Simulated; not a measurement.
# TaGe2: one candidate structure, part 4 of 4

Where does TaGe2 go from the start given, structure reported for this formula (P6_222, No. 180)?

DFT PBE, scalar-relativistic, plane waves, PAW. Earlier steps stand in the parts before.

### 5 Changed: ecutwfc 36.7 Ry, eigensolver.kind davidson

The input, input.yaml:

```yaml
crystal:
  lattice:
    - [5.0081960815, 0.0, 0.0]
    - [-2.5040980408, 4.3372250337, 0.0]
    - [0.0, 0.0, 6.7988713703]
  atoms:
    - { symbol: Ta, position: [0.5, 0.0, 0.5] }
    - { symbol: Ta, position: [0.5, 0.5, 0.8333333333] }
    - { symbol: Ta, position: [0.0, 0.5, 0.1666666667] }
    - { symbol: Ge, position: [0.1642948868, 0.3285897735, 0.5] }
    - { symbol: Ge, position: [0.8357051132, 0.1642948868, 0.8333333333] }
    - { symbol: Ge, position: [0.6714102265, 0.8357051132, 0.1666666667] }
    - { symbol: Ge, position: [0.8357051132, 0.6714102265, 0.5] }
    - { symbol: Ge, position: [0.1642948868, 0.8357051132, 0.8333333333] }
    - { symbol: Ge, position: [0.3285897735, 0.1642948868, 0.1666666667] }
basis:
  ecutwfc: "36.7 Ry"
kpoints:
  mp_grid: { grid: [12, 12, 6] }
hamiltonian:
  xc: pbe
scf:
  occupations: { method: gaussian, width: 0.1 }
  eigensolver: { kind: davidson }
output:
  forces: true
  eigenvalues: true
  stress: true
```

Run with:

```sh
dft run input.yaml --threads 1 --pin off --max-ram 2560MiB --backend cpu --events-out ev --progress --plain --runs-dir out
```

The program printed:

```text
Warning: RAYON_NUM_THREADS=1 ignored (pool sized by the plan → 1); use --threads N
Engine: dft, x86_64-unknown-linux-gnu
Pseudopotentials: kind: paw
Pseudopotential: Ta, paw, valence charge 13, recommended cutoff 420 eV (normal), Ta.paw
Pseudopotential: Ge, paw, valence charge 14, recommended cutoff 420 eV (normal), Ge.paw
Functional definition: PBE
  parameter kappa = 0.804
  parameter beta = 0.06672455060314922
  exchange = pbe_x(kappa = kappa, mu = beta*pi^2/3)
  correlation = pbe_c(beta = beta)
Crystal: 9 atoms, lattice volume = 147.683 Å³
Basis set: ecut = 499.3289376138798 eV, 3715 PW (Γ), exchange–correlation on 80×80×100 points (8 copies of the dense FFT grid, shifted against one another)
Bands: 74, of which v1, the nominal top of the filled ones, is band 62 counted from 1 (61 counted from 0)
Symmetry: 12 space group operations
Space group: P6222 (ITA 180), of the structure as read, at distance tolerance 5.3e-5 Å
k-points: 76 of 864 (time reversal used)
Non-local potential: Ta, projectors of the file, l = 0: 3, l = 1: 2, l = 2: 2, l = 3: 1
Non-local potential: Ge, projectors of the file, l = 0: 2, l = 1: 2, l = 2: 3, l = 3: 1
PAW form: soft (Blöchl's): semilocal exchange-correlation on the pseudo side does not see the compensation charge
PAW one-centre angular grid: Ta, 590 points (default); XC on 64 Gauss nodes
PAW one-centre angular grid: Ge, 590 points (default); XC on 64 Gauss nodes
Initial density: superposition of atomic densities (neutral atoms: chi_scale 0, normalization atom), corrected by the library's trained network
Initial wavefunctions: pseudopotential atomic-orbital guess
Functional: x = pbe(κ = 0.804, μ = 0.2195149727645171), c = pbe(β = 0.06672455060314922)
SCF iter   1: F=—  HF=-55568.649772 eV  |F-HF|=—  |Δ(HF+E_count)|=         —  Δρ=2.78e-3  dr2=6.69e-3  ethr=1.77e-3  ⟨swp⟩=5.6  Hψ=22547  notcnv=0
preconditioner: auto → Kerker (q_TF=auto, 2.646 Å⁻¹)  [metal: Δε(μ)=0.017 eV  Ē_g=19.404 eV  σ=0.100 eV  W_gap=0.09  n_scr=40 (ndim 8)  ℏωp=30.4 eV  f_vac=0.000  D(μ)=4.24/eV (n_scr^D=22)]
SCF iter   2: F=—  HF=-55568.652883 eV  |F-HF|=—  |Δ(HF+E_count)|=   3.11e-3  Δρ=1.69e-3  dr2=2.88e-3  ethr=5.44e-6  ⟨swp⟩=3.0  Hψ=12113  notcnv=0  defer=3
iter 3 solved again at ethr=8.04e-8 eV; its pass at ethr=2.34e-6 eV (dr2=9.89e-5 eV) is discarded
SCF iter   3: F=—  HF=-55568.653953 eV  |F-HF|=—  |Δ(HF+E_count)|=   1.07e-3  Δρ=2.81e-4  dr2=9.22e-5  ethr=8.04e-8  ⟨swp⟩=4.1  Hψ=26650  notcnv=0  defer=1
SCF iter   4: F=—  HF=-55568.653891 eV  |F-HF|=—  |Δ(HF+E_count)|=   6.29e-5  Δρ=1.45e-4  dr2=2.26e-5  ethr=7.50e-8  ⟨swp⟩=3.0  Hψ=13877  notcnv=0
SCF iter   5: F=—  HF=-55568.653896 eV  |F-HF|=—  |Δ(HF+E_count)|=   5.07e-6  Δρ=3.06e-5  dr2=2.06e-6  ethr=1.84e-8  ⟨swp⟩=3.0  Hψ=11123  notcnv=0
SCF iter   6: F=—  HF=-55568.653895 eV  |F-HF|=—  |Δ(HF+E_count)|=   5.16e-7  Δρ=9.49e-6  dr2=1.13e-7  ethr=1.68e-9  ⟨swp⟩=3.5  Hψ=14087  notcnv=0
SCF iter   7: F=-55568.653895 eV  HF=-55568.653895 eV  |F-HF|=3.71e-10  |Δ(HF+E_count)|=   9.86e-9  Δρ=1.46e-6  dr2=2.70e-9  ethr=9.20e-11  ⟨swp⟩=3.6  Hψ=11924  notcnv=0
SCF 1 converged in 7 iterations: F = -55568.653895 eV  dr2 = 2.70e-9
  Residual-converged pass: ⟨swp⟩=3.0  Hψ=12778  notcnv=0  max |occ|·‖R‖ = 6.3e-6 eV (tolerance 6.7e-6 eV)  dr2=2.55e-9  dr2_onsite=4.76e-10  max |Δocc| = 1.8e-9
SCF converged after 7 iterations
Free energy (F): -55568.653895 eV
Harris-Foulkes:  -55568.653895 eV  (|F-HF|=3.71e-10)
Internal energy: -55568.632696 eV  (E = F + TS)
E sigma→0 (E₀):  -55568.643296 eV
Entropy (-TS):   -0.021199 eV (-2.355 meV/atom)
Fermi energy:    16.072693 eV
--- Per-component energies (eV) ---
  E_band       = -727.031425
  E_kinetic    = 1773.800828
  E_local      = -13651.237512  (includes V_loc(G=0)·N_el)
  E_nonlocal   = 2554.864776
  E_hartree    = 5910.704634
  E_xc         = -1114.666113
  E_vxc        = -1008.106101  (∫ρ·V_xc dr)
  E_paw        = -37309.804956  (= ΣΔE_a)
  E_vpaw       = -2217.761607  (= ΣTr[D̂ρ^β])
  E_aug_tail   = 0.000330  (compensation charges beyond the density's cutoff)
  E_ewald      = -13732.294684
  E_smearing   = -0.021199  (= −TS)
  E_closure    = -0.000000  (closes the sum)
  Σ components = -55568.653895   (vs F -55568.653895, Δ=0.00e0)
--- Forces (eV/Å), atoms counted from 1 ---
  atom   1  Ta     0.00000000    -0.00000000    -0.00000000
  atom   2  Ta    -0.00000000     0.00000000    -0.00000000
  atom   3  Ta    -0.00000000     0.00000000    -0.00000000
  atom   4  Ge     0.00000000    -0.00061666     0.00000000
  atom   5  Ge     0.00053404    -0.00030833     0.00000000
  atom   6  Ge     0.00053404     0.00030833     0.00000000
  atom   7  Ge    -0.00000000     0.00061666     0.00000000
  atom   8  Ge    -0.00053404     0.00030833     0.00000000
  atom   9  Ge    -0.00053404    -0.00030833     0.00000000
  max |Σ_I F_I| component: 6.07e-17 eV/Å
--- Stress (GPa, compression-positive) ---
        0.004211      -0.000000       0.000000
        0.000000       0.004211      -0.000000
        0.000000       0.000000      -0.041485
  P = ⅓ Tr σ = -0.0110 GPa (-0.110 kbar)
--- Band table (eV; the first three rows and the last of 76) ---
  k-point 0: bands = ["-52.1172", "-52.1090", "-52.1090", "-18.7142", "-18.7142", "-18.7021", "-18.6593", "-18.6593", "-18.6110", "-18.5963", "-18.5908", "-18.5908", "-8.7142", "-8.6537", "-8.6537", "-8.6375", "-8.6375", "-8.5974", "-8.5931", "-8.5931", "-8.5886", "-8.5826", "-8.5810", "-8.5784", "-8.5784", "-8.5743", "-8.5743", "-8.5612", "-8.5612", "-8.5467", "-8.5335", "-8.5335", "-8.5334", "-8.5334", "-8.5316", "-8.5089", "-8.5078", "-8.5032", "-8.5032", "-8.5019", "-8.5019", "-8.4654", "2.6488", "5.7521", "5.7521", "8.9868", "8.9868", "10.1394", "10.3695", "10.6138", "10.6138", "12.5230", "12.5230", "12.6889", "13.6771", "13.6771", "13.7772", "13.8225", "13.8225", "13.9624", "13.9624", "14.5312", "16.9905", "18.4107", "18.6215", "18.6215", "19.1040", "19.1842", "19.5237", "19.5237", "19.7330", "19.7330", "19.9271", "20.3108"]
  k-point 1: bands = ["-52.1169", "-52.1108", "-52.1075", "-18.7295", "-18.6990", "-18.6942", "-18.6605", "-18.6604", "-18.6158", "-18.6010", "-18.5976", "-18.5800", "-8.7084", "-8.6577", "-8.6554", "-8.6463", "-8.6209", "-8.6062", "-8.6014", "-8.5997", "-8.5930", "-8.5803", "-8.5798", "-8.5773", "-8.5763", "-8.5705", "-8.5683", "-8.5644", "-8.5535", "-8.5457", "-8.5432", "-8.5351", "-8.5313", "-8.5310", "-8.5173", "-8.5100", "-8.5089", "-8.5080", "-8.5052", "-8.5016", "-8.4987", "-8.4691", "2.7499", "4.9305", "6.5656", "8.7381", "9.2908", "10.2306", "10.3093", "10.4990", "10.9624", "11.6071", "12.4155", "12.4228", "13.5553", "13.7923", "13.8192", "13.9724", "14.0726", "14.1269", "14.4673", "14.5778", "17.2296", "18.2017", "18.6340", "18.6583", "19.2182", "19.3219", "19.3289", "19.3712", "19.4373", "19.8223", "19.9116", "19.9577"]
  k-point 2: bands = ["-52.1159", "-52.1127", "-52.1066", "-18.7390", "-18.6904", "-18.6715", "-18.6670", "-18.6617", "-18.6291", "-18.6061", "-18.6011", "-18.5722", "-8.6918", "-8.6682", "-8.6576", "-8.6455", "-8.6210", "-8.6137", "-8.6130", "-8.6067", "-8.6028", "-8.5773", "-8.5742", "-8.5732", "-8.5702", "-8.5695", "-8.5657", "-8.5619", "-8.5490", "-8.5447", "-8.5359", "-8.5357", "-8.5303", "-8.5290", "-8.5159", "-8.5141", "-8.5089", "-8.5082", "-8.5047", "-8.5019", "-8.4953", "-8.4785", "3.0487", "4.1716", "7.2682", "8.5766", "9.6092", "10.1442", "10.4880", "10.5202", "10.6385", "11.7446", "11.7883", "11.8688", "13.5463", "13.7661", "13.9008", "14.0664", "14.1090", "14.2535", "14.3369", "15.9711", "17.4933", "17.9944", "18.6422", "18.7084", "18.8307", "19.1704", "19.2489", "19.4716", "19.8014", "19.8078", "19.8551", "19.9020"]
  k-point 75: bands = ["-52.1144", "-52.1104", "-52.1104", "-18.7312", "-18.7212", "-18.7212", "-18.6436", "-18.6436", "-18.6138", "-18.5926", "-18.5926", "-18.5880", "-8.6928", "-8.6647", "-8.6647", "-8.6557", "-8.6557", "-8.6275", "-8.6268", "-8.5946", "-8.5946", "-8.5899", "-8.5899", "-8.5847", "-8.5734", "-8.5644", "-8.5644", "-8.5639", "-8.5460", "-8.5460", "-8.5283", "-8.5283", "-8.5140", "-8.5117", "-8.5101", "-8.5101", "-8.5060", "-8.5060", "-8.5003", "-8.4973", "-8.4973", "-8.4723", "5.4241", "5.4241", "5.5694", "6.6429", "6.6429", "7.9670", "11.2553", "11.4053", "11.4053", "11.4363", "13.4142", "13.4142", "13.5157", "13.5157", "13.5395", "13.8461", "15.3600", "15.3600", "16.0295", "16.0295", "16.9329", "17.9210", "17.9210", "17.9752", "18.4846", "18.4846", "18.9131", "18.9131", "18.9719", "19.2607", "19.6820", "20.3575"]
```

It took 82 s on 1 thread of INTEL XEON PLATINUM 8581C at 2.30GHz (Emerald Rapids), shared host; peak memory 0.83 GiB.

| run | ending | energy change | pressure (GPa) | gap (eV) | force (eV/Å) | cycles | time |
| --- | --- | --- | --- | --- | --- | --- | --- |
| step 4 | converged | 0 | 0.0 | 0.00 | 0.00 | - | 3 min |
| variant | converged | -0.9 meV/atom | 0.0 | 0.00 | 0.00 | 7 | 82 s |

Changing the cutoff and solver moves the energy by -0.9 meV/atom. More plane waves (499.329 against 420 eV) lower the energy, so the reference carries about that much basis error.

### 6 Results

The summary covers parts 1 to 4. Changes of volume or cell count from the first structure of part 1.

Formation energies count from the elements, computed with the same settings in runs not shown here.

| quantity | value |
| --- | --- |
| cell | a = 5.008 Å, b = 5.008 Å, c = 6.799 Å, α = 90.00°, β = 90.00°, γ = 120.00° |
| space group | P6_222 (No. 180) |
| volume | 16.41 Å³/atom |
| gap on the mesh | none (metal) |
| formation energy from the elements | -0.222 eV/atom |

In words: The space group stayed P6_222, and from the first guess the volume went from 15.79 to 16.41 Å³/atom. With -0.22 eV/atom it lies under the elements, which doesn't yet make it stable against other compounds of them. Spin-orbit coupling is left out for Ta.
